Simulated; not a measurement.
**YPdF: from a guess to a relaxed structure**

The task: take a trial cell of YPdF to zero force and stress.

Computed with an electronic-structure code (DFT PBE, scalar-relativistic, plane waves, PAW, unless a step's input says otherwise).

**1. The structure to begin with**

It takes space group Amm2 (No. 38, orthorhombic). The conventional cell has a = 3.577 Å, b = 5.408 Å, c = 5.073 Å, α = 90.00°, β = 90.00°, γ = 90.00°. Around Y (site symmetry mm2) lie 4 Pd at 2.43 to 2.71 Å. Pd (site symmetry mm2) has 2 F at 1.80 Å in its first shell of neighbours. F (site symmetry mm2) has 2 Pd at 1.80 Å in its first shell of neighbours.

As a file:

```cif
data_structure
_symmetry_space_group_name_H-M 'P 1'
_symmetry_Int_Tables_number 1
_cell_length_a 3.5772
_cell_length_b 3.7075
_cell_length_c 3.7075
_cell_angle_alpha 93.664
_cell_angle_beta 90.000
_cell_angle_gamma 90.000
_cell_volume 49.07
loop_
_atom_site_label
_atom_site_type_symbol
_atom_site_fract_x
_atom_site_fract_y
_atom_site_fract_z
_atom_site_occupancy
Y1 Y 0.00000 0.97146 0.97146 1
Pd1 Pd 0.00000 0.49169 0.49169 1
F1 F 0.50000 0.53685 0.53685 1
```

The cell is invented: YCoC type (P4/mmm) distorted into a subgroup (Amm2, No. 38). The dimensions are guesses.

**2. The guess as it stands, on a coarse mesh**

The input, input.yaml:

```yaml
crystal:
  lattice:
    - [3.57715397, 0.0, 0.0]
    - [0.0, 2.70407215, 2.53643923]
    - [0.0, -2.70407215, 2.53643923]
  atoms:
    - { symbol: "Y", position: [0.0, 0.97146192, 0.97146192] }
    - { symbol: Pd, position: [0.0, 0.49168862, 0.49168862] }
    - { symbol: F, position: [0.5, 0.53684946, 0.53684946] }
basis:
  ecutwfc: 420
kpoints:
  mp_grid: { grid: [6, 6, 6] }
hamiltonian:
  xc: pbe
scf:
  occupations: { method: gaussian, width: 0.1 }
  lower_state_search: "off"
output:
  forces: true
  stress: true
  eigenvalues: true
```

Run with:

```sh
> dft run input.yaml --threads 1 --pin off --max-ram 2560MiB --backend cpu --events-out ev --progress --plain --runs-dir out
```

What it wrote, shortened:

```text
Warning: RAYON_NUM_THREADS=1 ignored (pool sized by the plan → 1); use --threads N
[...]
Pseudopotentials: kind: paw
Pseudopotential: Y, paw, valence charge 11, recommended cutoff 420 eV (normal), Y.paw
Pseudopotential: Pd, paw, valence charge 18, recommended cutoff 420 eV (normal), Pd.paw
Pseudopotential: F, paw, valence charge 7, recommended cutoff 420 eV (normal), F.paw
Functional definition: PBE
[...]
Crystal: 3 atoms, lattice volume = 49.069 Å³
Basis set: ecut = 420 eV, 959 PW (Γ), exchange–correlation on 48×50×50 points (8 copies of the dense FFT grid, shifted against one another)
Bands: 22, of which v1, the nominal top of the filled ones, is band 18 counted from 1 (17 counted from 0)
Symmetry: 4 space group operations
[...]
SCF iter   8: F=-11626.672238 eV  HF=-11626.672238 eV  |F-HF|=1.34e-8  |Δ(HF+E_count)|=   4.49e-9  Δρ=9.77e-6  dr2=6.32e-8  ethr=2.78e-10  ⟨swp⟩=3.5  Hψ=4517  notcnv=0
[...]
SCF converged after 8 iterations
Free energy (F): -11626.672238 eV
[...]
E sigma→0 (E₀):  -11626.666888 eV
Entropy (-TS):   -0.010701 eV (-3.567 meV/atom)
Fermi energy:    14.867462 eV
[...]
--- Forces (eV/Å), atoms counted from 1 ---
  atom   1  Y      0.00000000     0.00000000     1.35567996
  atom   2  Pd    -0.00000000     0.00000000    -3.05988172
  atom   3  F      0.00000000     0.00000000     1.70450761
[...]
--- Stress (GPa, compression-positive) ---
       83.621708       0.000000       0.000000
        0.000000      22.523643       0.000000
        0.000000       0.000000      38.418754
  P = ⅓ Tr σ = 48.1880 GPa (481.880 kbar)
--- Band table (eV; the first three rows and the last of 52) ---
[... band rows left out ...]
[...]
```

Run time: 13 s. Hardware: 1 thread of Intel Xeon at 2.50GHz (Skylake/Cascade Lake), shared host; peak memory 0.38 GiB.

Read-out: pressure 48.2 GPa, largest force 3.06 eV/Å, gap on this mesh none (metal). A guess like this is first relaxed loosely on the coarse mesh.

**3. Spin check on a coarse mesh**

Edit input.yaml of step 2 so:

```diff
@@ -7,3 +7,3 @@
     - { symbol: "Y", position: [0.0, 0.97146192, 0.97146192] }
-    - { symbol: Pd, position: [0.0, 0.49168862, 0.49168862] }
+    - { symbol: Pd, position: [0.0, 0.49168862, 0.49168862], spin: 1.0 }
     - { symbol: F, position: [0.5, 0.53684946, 0.53684946] }
@@ -22 +22,4 @@
   eigenvalues: true
+  populations: true
+magnetization:
+  spin_polarized: true
```

Run with:

```sh
> dft run input.yaml --threads 1 --pin off --max-ram 2560MiB --backend cpu --events-out ev --progress --plain --runs-dir out
```

What it wrote, shortened:

```text
[...]
SCF converged after 14 iterations
Magnetization: -0.0001 μB (17.9999 up, 18.0001 down)
Absolute magnetization: 0.0001 μB (∫|ρ↑−ρ↓|, with the PAW one-centre terms)
Spin contamination: 0.0000 ħ² per cell (⟨S²⟩ above its minimum at these occupations)
Per-site moments (μB) at R_I (Å): [(-3.166284157335207e-5, 1.0039555511919114), (4.1244638710282595e-6, 0.743815667000498), (-2.81175924571107e-6, 0.743815667000498)]
[...]
       83.621900       0.000000       0.000000
        0.000000      22.523374       0.000000
        0.000000       0.000000      38.418077
  P = ⅓ Tr σ = 48.1878 GPa (481.878 kbar)
--- Band table (eV; the first three rows and the last of 104) ---
[... band rows left out ...]
[...]
--- Löwdin populations: 3 sites ---
  site symbol       q [e]    m [muB]
     0      Y     11.2404    -0.0001
     1     Pd     16.9671     0.0000
     2      F      7.5392    -0.0000
  spilling = 0.007035 (of n_electrons = 36.000000)
```

Wall time 48 s (1 thread of Intel Xeon at 2.50GHz (Skylake/Cascade Lake), shared host); peak memory 0.44 GiB.

Per atom:

| atom | Löwdin electrons |
| --- | --- |
| Y1 | 11.24 |
| Pd2 | 16.97 |
| F3 | 7.54 |

The Löwdin counts miss 0.25 of the 36 electrons, which the atomic orbitals do not span, so they are no charges.

The same cell is solved with trial moments on Pd. The largest site moment that stays is 0.00 μB and the cell's total 0.00 μB. The workflow keeps spin only above 0.25 μB on a site, so the next run goes without spin.

(Continued in part 2 of 3.)
